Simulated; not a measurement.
# AsH+ (doublet): one geometry, many settings at distance As1–H2 = 3.310 Å

Aim: run AsH+ (doublet) at one geometry under a spread of methods and options, and see what each costs and gives.

Method: the settings change from run to run; program: unnamed code, Gaussian basis.

16 further runs of the same task are left out: 13 that didn't finish, 3 set aside as unsound or not needed.

## (1) The system

The geometry derives from a PBE0/def2-TZVP stationary point (not a proven minimum). One bond is set to the value named and the two fragments are kept rigid. No spin-orbit coupling is included. The filled d shell of As may be among the frozen orbitals whatever the setting's name suggests; the logs give the count.

2 atoms, charge 1, spin multiplicity 2.

Atoms are counted from 1 here; the program's logs count them from 0.

No contacts short enough for the rule that draws bonds.

Coordinates:

```
As    0.00000    0.00000    0.00000
H     0.00000    0.00000    3.31000
```

## (2) CCSDT on ROHF/cc-pVTZ

The input, in.yaml:

```yaml
crystal:
  periodic: [false, false, false]
  atoms:
    - {symbol: As, position_ang: [0.000000, 0.000000, 0.000000]}
    - {symbol: H, position_ang: [0.000000, 0.000000, 3.310000]}
basis:
  gaussian: {orbitals: cc-pVTZ, fitting: {mean_field: def2-universal-jkfit}}
total_charge: 1
magnetization: {spin_polarized: false, initial_magnetization: 1}
correlation: {method: ccsdt, electrons: outside_noble_gas}
scf: {omitted_lower_state_checks: [cluster_reference]}
```

On the command line:

```console
$ dft run in.yaml --threads 1 --pin off --events-out ev --progress --plain --max-ram 2393MiB
```

Standard output, shortened:

```text
Functional definition: HF
  name "HF"
  cite "Fock, Z. Phys. 61, 126 (1930) doi:10.1007/BF01340294"
  parent pbe
[...]
284 factors; integrals over basis functions are off by at most 1.6e0 eV
[...]
mean field -60798.86557364 eV, -2234.3170988799 hartree, gradient 1.6e-6 eV, S^2 0.750000; 12 other end points of the search recorded, 0 dependent functions left out
14 core orbitals not correlated: weight in the atoms' cores, before any rotation towards them, 1.000 or more for the frozen orbitals, at most 0.000 for the correlated occupied ones
reference -60798.86557364 eV, -2234.3170988799 hartree; 3, 2 occupied and 40, 41 virtual orbitals, 284 factors
second order -1.89471300 eV of doubles, -0.00012095 eV of singles
cycle   1  -2.30122043 eV  change   -4.1e-1 eV  update   6.9e-2
[...]
cycle  34  -2.93829149 eV  change    4.7e-7 eV  update   7.5e-8
WARN: these amplitudes may be one of several solutions (largest doubles amplitude 0.86, level shift 0.00 eV)
WARN: in the space of 8 natural orbitals, full CI finds another state of this spin 0.704 eV below this run's state, or below the method's energy where it doesn't find this run's state
Total energy: -60801.80386513 eV, -2234.4250791007 hartree
Checks for a lower state left out: cluster_reference
```

Run time: 5.5 s. Hardware: 1 thread of Arm Neoverse V2, shared host.

From the report: correlation -2.9383 eV; T1 0.015; largest double amplitude 0.86. The report flags that the cluster equations may have other roots.

## (3) NEVPT2(9,6)/6-31G*

The input, in.yaml:

```yaml
crystal:
  periodic: [false, false, false]
  atoms:
    - {symbol: As, position_ang: [0.000000, 0.000000, 0.000000]}
    - {symbol: H, position_ang: [0.000000, 0.000000, 3.310000]}
basis:
  gaussian: {orbitals: "6-31G*"}
total_charge: 1
magnetization: {spin_polarized: false, initial_magnetization: 1}
correlation: {method: sc_nevpt2, electrons: all, active_space: {window: {electrons: 9, orbitals: 6}}}
output: {forces: true}
```

Same command.

Standard output, shortened:

```text
Functional definition: HF
  name "HF"
  cite "Fock, Z. Phys. 61, 126 (1930) doi:10.1007/BF01340294"
  parent pbe
[...]
364 factors; integrals over basis functions are off by at most 3.2e-4 eV
[...]
mean field -60789.71044225 eV, -2233.9806540069 hartree, gradient 9.5e-7 eV, S^2 0.750000; 11 other end points of the search recorded, 0 dependent functions left out
reference -60789.71044225 eV, -2233.9806540069 hartree; 17, 16 occupied and 20, 21 virtual orbitals, 364 factors
state -60791.72338649 eV, -2234.0546283435 hartree
state -60791.72338649 eV, -2234.0546283435 hartree; corrected -60798.74209860 eV, -2234.3125612558 hartree
WARN: 2 active orbitals are nearly empty or full. The corrections depend on them more than the energy does, and are more stable in an active space without them
[...]
Total energy: -60798.74209860 eV, -2234.3125612558 hartree
Atom 0 at     0.000000     0.000000     0.000000 Å, force    -0.000000    -0.000000     0.211198 eV/Å
Atom 1 at     0.000000     0.000000     3.310000 Å, force     0.000000     0.000000    -0.211198 eV/Å
Dipole moment:    -0.000000     0.000000    -0.050776 e Å
```

Wall time 3.9 s (1 thread of Arm Neoverse V2, shared host).

From the report: 46 determinants; active occupations 2.00, 2.00, 2.00, 1.24, 1.00, 0.76. 

## (4) FCI/6-31G*

in.yaml, as its differences from that of step 3:

```diff
@@ -9,3 +9,2 @@
 magnetization: {spin_polarized: false, initial_magnetization: 1}
-correlation: {method: sc_nevpt2, electrons: all, active_space: {window: {electrons: 9, orbitals: 6}}}
-output: {forces: true}
+correlation: {method: fci, electrons: outside_noble_gas}
```

The command is unchanged.

Standard output, shortened:

```text
Functional definition: HF
  name "HF"
  cite "Fock, Z. Phys. 61, 126 (1930) doi:10.1007/BF01340294"
  parent pbe
[...]
525 factors; integrals over basis functions are off by at most 1.3e-7 eV
[...]
mean field -60789.71047764 eV, -2233.9806553075 hartree, gradient 1.6e-6 eV, S^2 0.750000; 11 other end points of the search recorded, 0 dependent functions left out
[...]
determinant -60789.71047764 eV, -2233.9806553075 hartree, with singles and doubles -60791.94141693 eV, -2234.0626408144 hartree
determinant -60789.61361833 eV, -2233.9770957937 hartree, with singles and doubles -60791.86523918 eV, -2234.0598413337 hartree
determinant -60788.53193862 eV, -2233.9373447974 hartree, with singles and doubles -60792.61531660 eV, -2234.0874061703 hartree
determinant -60789.71047764 eV, -2233.9806553075 hartree, with singles and doubles -60792.02105015 eV, -2234.0655672813 hartree
determinant -60789.61361833 eV, -2233.9770957937 hartree, with singles and doubles -60791.94853688 eV, -2234.0629024675 hartree
determinant -60788.53193862 eV, -2233.9373447974 hartree, with singles and doubles -60792.60928367 eV, -2234.0871844643 hartree
determinant -60788.53193862 eV, -2233.9373447974 hartree, with singles and doubles -60793.35933377 eV, -2234.1147482969 hartree
unrestricted determinant -60791.79714113 eV, -2234.0573387763 hartree, S^2 1.7585
14 core orbitals not correlated: weight in the atoms' cores, before any rotation towards them, 1.000 or more for the frozen orbitals, at most 0.000 for the correlated occupied ones
reference -60789.71047764 eV, -2233.9806553075 hartree; 3, 2 occupied and 20, 21 virtual orbitals, 525 factors
state -60793.47738421 eV, -2234.1190865708 hartree
14 core orbitals not correlated: weight in the atoms' cores, before any rotation towards them, 1.000 or more for the frozen orbitals, at most 0.000 for the correlated occupied ones
state -60793.48420221 eV, -2234.1193371274 hartree
Total energy: -60793.48420221 eV, -2234.1193371274 hartree
```

Run time: 4.2 s. Hardware: 1 thread of Arm Neoverse V2, shared host.

From the report: 112,084 determinants, symmetry B2.

## (5) BCCD on UHF/cc-pVDZ

The input, in.yaml:

```yaml
crystal:
  periodic: [false, false, false]
  atoms:
    - {symbol: As, position_ang: [0.000000, 0.000000, 0.000000]}
    - {symbol: H, position_ang: [0.000000, 0.000000, 3.310000]}
basis:
  gaussian: {orbitals: cc-pVDZ}
total_charge: 1
magnetization: {spin_polarized: true, initial_magnetization: 1}
correlation: {method: bccd, electrons: outside_noble_gas}
scf: {lower_state_search: off}
```

The command is unchanged.

Standard output, shortened:

```text
Functional definition: HF
  name "HF"
  cite "Fock, Z. Phys. 61, 126 (1930) doi:10.1007/BF01340294"
  parent pbe
[...]
374 factors; integrals over basis functions are off by at most 2.2e-4 eV
[...]
mean field -60798.93479711 eV, -2234.3196427956 hartree, gradient 1.6e-6 eV, S^2 1.734829; 0 other end points of the search recorded, 0 dependent functions left out
14 core orbitals not correlated: weight in the atoms' cores, before any rotation towards them, 1.000 or more for the frozen orbitals, at most 0.000 for the correlated occupied ones
reference -60798.93479711 eV, -2234.3196427956 hartree; 3, 2 occupied and 15, 16 virtual orbitals, 374 factors
second order -1.17178673 eV of doubles, -0.00000000 eV of singles
cycle   1  -1.49252548 eV  change   -3.2e-1 eV  update   4.7e-2
[...]
cycle  16  -1.63542356 eV  change    1.8e-6 eV  update   2.3e-6
Total energy: -60800.57022066 eV, -2234.3797435027 hartree
Checks for a lower state left out: stability, starts, cluster_reference, orbital_swaps, neighbouring_geometries, increment
```

Wall time 0.39 s (1 thread of Arm Neoverse V2, shared host).

From the report: ⟨S²⟩ of the determinant 1.735 (pure doublet: 0.75); correlation -1.6354 eV; largest double amplitude 0.10. The determinant is far from a pure spin state, so its energy mixes those of several spin states (harmless only where they are near-degenerate, as at dissociation).

## (6) CCSDT(Q) on ROHF/cc-pVTZ

The input, in.yaml:

```yaml
crystal:
  periodic: [false, false, false]
  atoms:
    - {symbol: As, position_ang: [0.000000, 0.000000, 0.000000]}
    - {symbol: H, position_ang: [0.000000, 0.000000, 3.310000]}
basis:
  gaussian: {orbitals: cc-pVTZ}
total_charge: 1
magnetization: {spin_polarized: false, initial_magnetization: 1}
hamiltonian: {pseudopotentials: {relativity: none}}
correlation: {method: ccsdt_q, electrons: outside_noble_gas}
```

Same command.

Standard output, shortened:

```text
Functional definition: HF
  name "HF"
  cite "Fock, Z. Phys. 61, 126 (1930) doi:10.1007/BF01340294"
  parent pbe
[...]
530 factors; integrals over basis functions are off by at most 2.3e-7 eV
[...]
mean field -60798.86667351 eV, -2234.3171392997 hartree, gradient 9.8e-7 eV, S^2 0.750000; 12 other end points of the search recorded, 0 dependent functions left out
[...]
determinant -60798.86667351 eV, -2234.3171392997 hartree, with singles and doubles -60801.58149812 eV, -2234.4169072637 hartree
determinant -60798.75616291 eV, -2234.3130781100 hartree, with singles and doubles -60801.49542366 eV, -2234.4137440857 hartree
determinant -60797.68794752 eV, -2234.2738219183 hartree, with singles and doubles -60802.11547244 eV, -2234.4365304582 hartree
determinant -60797.68794752 eV, -2234.2738219183 hartree, with singles and doubles -60802.05676861 eV, -2234.4343731321 hartree
[...]
determinant -60797.68794752 eV, -2234.2738219183 hartree, with singles and doubles -60802.73585694 eV, -2234.4593291680 hartree
determinant -60797.68794752 eV, -2234.2738219183 hartree, with singles and doubles -60802.73587429 eV, -2234.4593298054 hartree
unrestricted determinant -60800.90491118 eV, -2234.3920431524 hartree, S^2 1.7598
14 core orbitals not correlated: weight in the atoms' cores, before any rotation towards them, 1.000 or more for the frozen orbitals, at most 0.000 for the correlated occupied ones
reference -60797.68794752 eV, -2234.2738219183 hartree; 3, 2 occupied and 40, 41 virtual orbitals, 530 factors
second order -3.19777428 eV of doubles, -0.07787694 eV of singles
cycle   1  -3.28245568 eV  change   -8.6e-1 eV  update   1.4e-1
[...]
cycle  37  -5.20185222 eV  change    6.9e-8 eV  update   4.9e-8
perturbative correction -0.03016651 eV, -0.0011085988 hartree
WARN: these amplitudes may be one of several solutions (largest doubles amplitude 0.67, level shift 4.98 eV)
Total energy: -60802.91996625 eV, -2234.4660950602 hartree
```

Wall time 32 s (1 thread of Arm Neoverse V2, shared host).

From the report: correlation -5.2320 eV; T1 0.137; largest double amplitude 0.67. The report flags that the cluster equations may have other roots.

(Continued in part 2 of 2.)
